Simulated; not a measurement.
# TaC: response to strain

TaC is deformed so: zz strain of +3 %. What stress and forces result, by LAPW, PAW and all-electron datasets made for the crystal?

Computed with an electronic-structure code (DFT PBEsol, scalar-relativistic, unless a step's input says otherwise).

### 1 Starting point

Symmetry: Fm-3m, No. 225, cubic system. The conventional cell has a = 4.454 Å, b = 4.454 Å, c = 4.454 Å, α = 90.00°, β = 90.00°, γ = 90.00°. Ta (site symmetry m-3m) has 6 C at 2.23 Å as nearest neighbours. Around C (site symmetry m-3m) lie 6 Ta at 2.23 Å.

Structure file:

```cif
data_structure
_symmetry_space_group_name_H-M 'P 1'
_symmetry_Int_Tables_number 1
_cell_length_a 3.1495
_cell_length_b 3.1495
_cell_length_c 3.1495
_cell_angle_alpha 60.000
_cell_angle_beta 60.000
_cell_angle_gamma 60.000
_cell_volume 22.09
loop_
_atom_site_label
_atom_site_type_symbol
_atom_site_fract_x
_atom_site_fract_y
_atom_site_fract_z
_atom_site_occupancy
Ta1 Ta 0.00000 0.00000 0.00000 1
C1 C 0.50000 0.50000 0.50000 1
```

Atoms are numbered in the order of the input: Ta1, C2.

### 2 The deformed structure

Space group Fm-3m before, I4/mmm after.

### 3 All-electron LAPW

input.yaml

```yaml
crystal:
  lattice:
    - [0.0, 2.227, 2.29381]
    - [2.227, 0.0, 2.29381]
    - [2.227, 2.227, 0.0]
  atoms:
    - { symbol: Ta, position: [0.0, 0.0, 0.0] }
    - { symbol: C, position: [0.5, 0.5, 0.5] }
kpoints:
  mp_grid: { grid: [13, 13, 13] }
  band_path:
    path:
      - [0.0, 0.0, 0.0]
      - [0.0, 0.5, 0.5]
      - [0.25, 0.75, 0.5]
      - [0.0, 0.5, 0.0]
      - [0.0, 0.0, 0.0]
      - [0.5, 0.5, 0.0]
      - [0.3678244886, 0.6321755114, 0.0]
      - [-0.3678244886, 0.3678244886, 0.0]
      - [0.0, 0.0, 0.0]
    npoints: 5
scf:
  occupations: { method: fermi_dirac, width: 0.08 }
hamiltonian:
  xc: pbesol
  pseudopotentials: { kind: all_electron, lapw: { basis_error: 0.00025 } }
output:
  forces: true
  stress: true
  eigenvalues: true
```

On the command line:

```sh
$ dft run input.yaml --threads 1 --pin off --max-ram 3072MiB --backend cpu --events-out ev --progress --plain --runs-dir out
```

Standard output:

```text
LAPW: plane waves up to 10.040 Å⁻¹, error target 2.5e-4 eV per atom; small_component_spin mean_spin; C in spheres of 0.919 Å, 6 of its electrons in bands, Dirac shells []; Ta in spheres of 1.308 Å, 43 of its electrons in bands, Dirac shells []
Engine: dft
Pseudopotentials: kind: all_electron
Pseudopotential: Ta, LAPW, valence charge 43, Koelling and Harmon's equation, gaussian nucleus
Pseudopotential: C, LAPW, valence charge 6, Koelling and Harmon's equation, gaussian nucleus
Functional definition: PBEsol
  exchange = pbesol_x
  correlation = pbesol_c
Crystal: 2 atoms, lattice volume = 22.752 Å³
Basis set: ecut = 384.08670171516144 eV, 371 PW (Γ), exchange–correlation at level 2
Bands: 30, of which v1, the nominal top of the filled ones, is band 25 counted from 1 (24 counted from 0)
Symmetry: 16 space group operations
Space group: I4/mmm (ITA 139), of the structure as read, at distance tolerance 2.8e-5 Å
k-points: 196 of 2197
Non-local potential: Ta, projectors of the file, none
Non-local potential: C, projectors of the file, none
Initial density: superposition of atomic densities (chi_scale 0.1, normalization cell, long waves kept (reshape's long-wave potential 0.00 eV rms))
Initial wavefunctions: plane waves of lowest kinetic energy (no species holds an atomic orbital)
Functional: x = pbesol(κ = 0.804, μ = 0.12345679012345678), c = pbesol(β = 0.046)
iter 1 solved again at ethr=1.09e-2 eV; its pass at ethr=1.00e-1 eV (dr2=5.34e0 eV) is discarded
SCF iter   1: F=—  HF=-425479.263984 eV  |F-HF|=—  |Δ(HF+E_count)|=         —  Δρ=1.33e-1  dr2=5.34e0  ethr=1.09e-2  ⟨swp⟩=2.0  Hψ=35612  notcnv=0
preconditioner: auto → Kerker (q_TF=auto, 3.100 Å⁻¹)  [metal: Δε(μ)=0.021 eV  Ē_g=23.145 eV  σ=0.080 eV  W_gap=0.06  n_scr=14 (ndim 8)  ℏωp=41.9 eV  f_vac=0.000  D(μ)=0.60/eV (n_scr^D=0)]
iter 2 solved again at ethr=5.97e-4 eV; its pass at ethr=1.09e-2 eV (dr2=2.93e-1 eV) is discarded
SCF iter   2: F=—  HF=-425477.365601 eV  |F-HF|=—  |Δ(HF+E_count)|=    1.90e0  Δρ=3.23e-2  dr2=2.93e-1  ethr=5.97e-4  ⟨swp⟩=2.0  Hψ=29714  notcnv=0
SCF iter   3: F=—  HF=-425477.335506 eV  |F-HF|=—  |Δ(HF+E_count)|=         —  Δρ=2.81e-2  dr2=2.48e-1  ethr=5.97e-4  ⟨swp⟩=2.0  Hψ=17076  notcnv=0
the basis was enlarged: its passes take 585.6 KiB over the memory plan, 1 of 1 planned eigensolver slots
SCF iter   4: F=—  HF=-425477.327974 eV  |F-HF|=—  |Δ(HF+E_count)|=   7.53e-3  Δρ=1.19e-2  dr2=4.36e-2  ethr=5.05e-4  ⟨swp⟩=2.0  Hψ=15903  notcnv=0
SCF iter   5: F=—  HF=-425477.296061 eV  |F-HF|=—  |Δ(HF+E_count)|=   3.19e-2  Δρ=3.00e-3  dr2=1.50e-3  ethr=8.91e-5  ⟨swp⟩=2.6  Hψ=17706  notcnv=0
SCF iter   6: F=—  HF=-425477.296142 eV  |F-HF|=—  |Δ(HF+E_count)|=   8.13e-5  Δρ=1.12e-3  dr2=3.65e-4  ethr=3.07e-6  ⟨swp⟩=2.0  Hψ=17237  notcnv=0
SCF iter   7: F=—  HF=-425477.296106 eV  |F-HF|=—  |Δ(HF+E_count)|=   3.61e-5  Δρ=3.27e-4  dr2=2.47e-5  ethr=7.45e-7  ⟨swp⟩=2.0  Hψ=17238  notcnv=0
SCF iter   8: F=—  HF=-425477.296107 eV  |F-HF|=—  |Δ(HF+E_count)|=   2.90e-7  Δρ=1.02e-4  dr2=2.45e-6  ethr=5.05e-8  ⟨swp⟩=2.0  Hψ=17236  notcnv=0
SCF iter   9: F=—  HF=-425477.296106 eV  |F-HF|=—  |Δ(HF+E_count)|=   8.58e-7  Δρ=3.89e-5  dr2=4.02e-7  ethr=5.01e-9  ⟨swp⟩=2.6  Hψ=17598  notcnv=0
SCF iter  10: F=-425477.296106 eV  HF=-425477.296106 eV  |F-HF|=1.99e-8  |Δ(HF+E_count)|=   1.10e-7  Δρ=9.68e-6  dr2=2.28e-8  ethr=8.20e-10  ⟨swp⟩=2.6  Hψ=17610  notcnv=0
SCF 1 converged in 10 iterations: F = -425477.296106 eV  dr2 = 2.28e-8
NSCF: frozen V_eff on 41 k-points
SCF converged after 10 iterations
Free energy (F): -425477.296106 eV
Harris-Foulkes:  -425477.296106 eV  (|F-HF|=1.99e-8)
Internal energy: -425477.283505 eV  (E = F + TS)
E sigma→0 (E₀):  -425477.289805 eV
Entropy (-TS):   -0.012601 eV (-6.300 meV/atom)
Fermi energy:    24.228407 eV
--- Per-component energies (eV) ---
  E_band       = -4582.860276
  E_kinetic    = 474777.511484
  E_xc         = -8639.455045
  E_electrostatic = -891615.339944  (all electrons and nuclei)
  E_smearing   = -0.012601  (= −TS)
  E_closure    = 0.000000  (closes the sum)
  E_atoms      = -425455.876864  (free atoms, spherical and without spin; not in F)
  Σ components = -425477.296106   (vs F -425477.296106, Δ=0.00e0)
  Basis errors (estimates in eV, not in F): energy 9.1e-5 per atom: plane waves 8.1e-5 (4.6e-5 summed), levels above the bands 5.6e-56, relativity 5.5e-9, radial functions 9.4e-6, core shells 2.3e-7; eigenvalues (radial functions only) 8.2e-7; not estimated: angular momenta, meshes, grids; target (lapw.basis_error) 2.5e-4; muffin-tin radii C 0.919 Å, Ta 1.308 Å
--- Forces (eV/Å), atoms counted from 1 ---
  atom   1  Ta     0.00000000     0.00000000    -0.00000000
  atom   2  C      0.00000000    -0.00000000     0.00000000
  max |Σ_I F_I| component: 4.73e-30 eV/Å
--- Stress (GPa, compression-positive) ---
       -6.351829       0.000000       0.000000
        0.000000      -6.351829       0.000000
        0.000000       0.000000     -22.911799
  P = ⅓ Tr σ = -11.8718 GPa (-118.718 kbar)
--- Band table (eV; the first three rows and the last of 196) ---
  k-point 0: bands = ["-371.4930", "-371.4778", "-371.4778", "-240.3981", "-193.2672", "-193.2666", "-193.2666", "-193.2551", "-193.2500", "-44.5460", "-10.8462", "-10.8167", "-10.8167", "3.6362", "3.6435", "3.6487", "3.6487", "3.6873", "3.6899", "3.6899", "9.6446", "22.6889", "23.0273", "23.0273", "23.6890", "23.8318", "23.8318", "24.5856", "25.0127", "30.5151"]
  k-point 1: bands = ["-371.4930", "-371.4778", "-371.4778", "-240.3981", "-193.2672", "-193.2666", "-193.2666", "-193.2551", "-193.2500", "-44.5437", "-10.8710", "-10.8360", "-10.8198", "3.6370", "3.6447", "3.6488", "3.6501", "3.6860", "3.6880", "3.6898", "9.8055", "22.1020", "22.3946", "22.6148", "23.3465", "23.4529", "24.2263", "25.7210", "26.1204", "30.8437"]
  k-point 2: bands = ["-371.4930", "-371.4778", "-371.4778", "-240.3981", "-193.2672", "-193.2666", "-193.2666", "-193.2551", "-193.2500", "-44.5373", "-10.9737", "-10.8542", "-10.8285", "3.6380", "3.6481", "3.6507", "3.6536", "3.6822", "3.6826", "3.6901", "10.2704", "20.8143", "21.3395", "21.5039", "23.6956", "23.7962", "24.6662", "27.3563", "27.8126", "31.6385"]
  k-point 195: bands = ["-371.4930", "-371.4778", "-371.4778", "-240.3981", "-193.2672", "-193.2666", "-193.2666", "-193.2551", "-193.2500", "-44.4956", "-11.4030", "-11.0431", "-11.0180", "3.6572", "3.6600", "3.6606", "3.6612", "3.6725", "3.6726", "3.6747", "11.7928", "19.3802", "19.7242", "22.2339", "22.6371", "27.2415", "28.0424", "28.1419", "30.4653", "32.3587"]
```

It took 68 s on 1 thread of Arm Neoverse V2, shared host; peak memory 0.81 GiB.

In short: pressure -11.87 GPa; no gap.

### 4 PAW with frozen cores

input.yaml

```yaml
crystal:
  lattice:
    - [0.0, 2.227, 2.29381]
    - [2.227, 0.0, 2.29381]
    - [2.227, 2.227, 0.0]
  atoms:
    - { symbol: Ta, position: [0.0, 0.0, 0.0] }
    - { symbol: C, position: [0.5, 0.5, 0.5] }
kpoints:
  mp_grid: { grid: [13, 13, 13] }
scf:
  occupations: { method: fermi_dirac, width: 0.08 }
hamiltonian:
  xc: pbesol
  pseudopotentials: { kind: paw }
output:
  forces: true
  stress: true
  eigenvalues: true
  efg: { contact_densities: true }
```

On the command line:

```sh
$ dft run input.yaml --threads 1 --pin off --max-ram 3072MiB --backend cpu --events-out ev --progress --plain --runs-dir out
```

Standard output:

```text
Ta: output.efg is read without spin–orbit coupling, which moves field gradients at and beside such atoms by some per cent and up to a factor of two; PAW files take it under magnetization.noncollinear and magnetization.spin_orbit
[... 1 set-up line as earlier in the session ...]
Pseudopotentials: kind: paw
Pseudopotential: Ta, paw, valence charge 13, recommended cutoff 420 eV (normal)
Pseudopotential: C, paw, valence charge 4, recommended cutoff 420 eV (normal)
[... 3 set-up lines as earlier in the session ...]
Crystal: 2 atoms, lattice volume = 22.752 Å³
Basis set: ecut = 420 eV, 443 PW (Γ), exchange–correlation on 48×48×48 points (8 copies of the dense FFT grid, shifted against one another)
Bands: 13, of which v1, the nominal top of the filled ones, is band 9 counted from 1 (8 counted from 0)
[... 2 set-up lines as earlier in the session ...]
k-points: 196 of 2197
Non-local potential: Ta, projectors of the file, l = 0: 3, l = 1: 2, l = 2: 2, l = 3: 1
Non-local potential: C, projectors of the file, l = 0: 2, l = 1: 2, l = 2: 1
PAW form: soft (Blöchl's): semilocal exchange-correlation on the pseudo side does not see the compensation charge
PAW frozen core: Ta, regenerated for the run's functional, and the local potential with it (the file was generated under x = pbe(κ = 0.804, μ = 0.2195149727645171), c = pbe(β = 0.06672455060314922))
PAW frozen core: C, regenerated for the run's functional, and the local potential with it (the file was generated under x = pbe(κ = 0.804, μ = 0.2195149727645171), c = pbe(β = 0.06672455060314922))
PAW one-centre angular grid: Ta, 590 points (default); XC on 64 Gauss nodes
PAW one-centre angular grid: C, 110 points (default); XC on 64 Gauss nodes
Initial density: superposition of atomic densities (neutral atoms: chi_scale 0, normalization atom), corrected by the library's trained network
Initial wavefunctions: pseudopotential atomic-orbital guess
[... 1 set-up line as earlier in the session ...]
SCF iter   1: F=—  HF=-10054.499052 eV  |F-HF|=—  |Δ(HF+E_count)|=         —  Δρ=8.20e-3  dr2=1.86e-2  ethr=1.77e-3  ⟨swp⟩=5.8  Hψ=13420  notcnv=0
preconditioner: auto → none  [metal: Δε(μ)=0.004 eV  Ē_g=10.014 eV  σ=0.080 eV  W_gap=0.01  n_scr=8 (ndim 8)  ℏωp=23.4 eV  f_vac=0.000  D(μ)=0.59/eV (n_scr^D=0)  sad-step TF]
SCF iter   2: F=—  HF=-10054.496509 eV  |F-HF|=—  |Δ(HF+E_count)|=   2.54e-3  Δρ=5.30e-3  dr2=8.25e-3  ethr=1.09e-4  ⟨swp⟩=1.0  Hψ=4117  notcnv=0
SCF iter   3: F=—  HF=-10054.494633 eV  |F-HF|=—  |Δ(HF+E_count)|=   1.88e-3  Δρ=6.08e-4  dr2=4.86e-5  ethr=4.85e-5  ⟨swp⟩=2.1  Hψ=3171  notcnv=0
SCF iter   4: F=—  HF=-10054.494608 eV  |F-HF|=—  |Δ(HF+E_count)|=   2.57e-5  Δρ=1.34e-4  dr2=2.52e-6  ethr=2.86e-7  ⟨swp⟩=2.5  Hψ=4215  notcnv=0
iter 5 did not close the SCF: its close was put off for the readings that it lacked (scf_convergence_deferred on its scf_iter line)
SCF iter   5: F=-10054.494607 eV  HF=-10054.494607 eV  |F-HF|=5.28e-8  |Δ(HF+E_count)|=   6.26e-7  Δρ=1.89e-5  dr2=7.03e-8  ethr=1.48e-8  ⟨swp⟩=2.2  Hψ=3464  notcnv=0
SCF iter   6: F=-10054.494607 eV  HF=-10054.494607 eV  |F-HF|=5.51e-10  |Δ(HF+E_count)|=   1.62e-8  Δρ=3.12e-6  dr2=9.12e-10  ethr=4.14e-10  ⟨swp⟩=2.6  Hψ=8751  notcnv=0
SCF 1 converged in 6 iterations: F = -10054.494607 eV  dr2 = 9.12e-10
SCF converged after 6 iterations
Free energy (F): -10054.494607 eV
Harris-Foulkes:  -10054.494607 eV  (|F-HF|=5.51e-10)
Internal energy: -10054.482032 eV  (E = F + TS)
E sigma→0 (E₀):  -10054.488319 eV
Entropy (-TS):   -0.012575 eV (-6.288 meV/atom)
Fermi energy:    19.262429 eV
--- Per-component energies (eV) ---
  E_band       = -76.291537
  E_kinetic    = 454.505385
  E_local      = -573.162214  (includes V_loc(G=0)·N_el)
  E_nonlocal   = 43.252798
  E_hartree    = 192.637213
  E_xc         = -265.546387
  E_vxc        = -264.270415  (∫ρ·V_xc dr)
  E_paw        = -8367.631125  (= ΣΔE_a)
  E_vpaw       = -121.891439  (= ΣTr[D̂ρ^β])
  E_aug_tail   = 0.000154  (compensation charges beyond the density's cutoff)
  E_ewald      = -1538.772603
  E_core_change = 0.234747  (= ΣΔE_core)
  E_smearing   = -0.012575  (= −TS)
  E_closure    = 0.000000  (closes the sum)
  Σ components = -10054.494607   (vs F -10054.494607, Δ=0.00e0)
--- Forces (eV/Å), atoms counted from 1 ---
  atom   1  Ta    -0.00000000     0.00000000     0.00000000
  atom   2  C      0.00000000     0.00000000     0.00000000
  max |Σ_I F_I| component: 2.37e-30 eV/Å
--- Stress (GPa, compression-positive) ---
       -6.261648       0.000000       0.000000
        0.000000      -6.261648       0.000000
        0.000000       0.000000     -22.945027
  P = ⅓ Tr σ = -11.8228 GPa (-118.228 kbar)
--- PAW observables at the nuclei: V_zz in 10²¹ V/m², potentials from the cell's mean, atoms counted from 1 ---
  atom   1  Ta V_zz =   +13.972739   η = 0.0000   by run symmetry: allowed
            electrostatic potential = -14499.494425 V   contact ρ = 8144134.089405 e/Å³
  atom   2  C  V_zz =    +0.527620   η = 0.0000   by run symmetry: allowed
            electrostatic potential = -429.620950 V   contact ρ = 861.322151 e/Å³
--- Band table (eV; the first three rows and the last of 196) ---
  k-point 0: bands = ["-49.5101", "-15.8073", "-15.7762", "-15.7762", "4.6809", "17.7248", "18.0624", "18.0624", "18.7193", "18.8615", "18.8615", "19.6231", "20.0519"]
  k-point 1: bands = ["-49.5077", "-15.8317", "-15.7959", "-15.7793", "4.8410", "17.1338", "17.4266", "17.6467", "18.3809", "18.4874", "19.2590", "20.7575", "21.1581"]
  k-point 2: bands = ["-49.5013", "-15.9338", "-15.8146", "-15.7878", "5.3037", "15.8429", "16.3700", "16.5347", "18.7308", "18.8313", "19.6997", "22.3938", "22.8511"]
  k-point 195: bands = ["-49.4596", "-16.3639", "-16.0020", "-15.9768", "6.8240", "14.4060", "14.7573", "17.2618", "17.6652", "22.2802", "23.0770", "23.1765", "25.5035"]
```

Wall time 4.3 s (1 thread of Arm Neoverse V2, shared host); peak memory 0.38 GiB.

In short: pressure -11.82 GPa; no gap; Vzz Ta1 13.97 (η = 0.00), C2 0.53 (η = 0.00) (10²¹ V/m²).

(Part 1 of 2 ends here.)
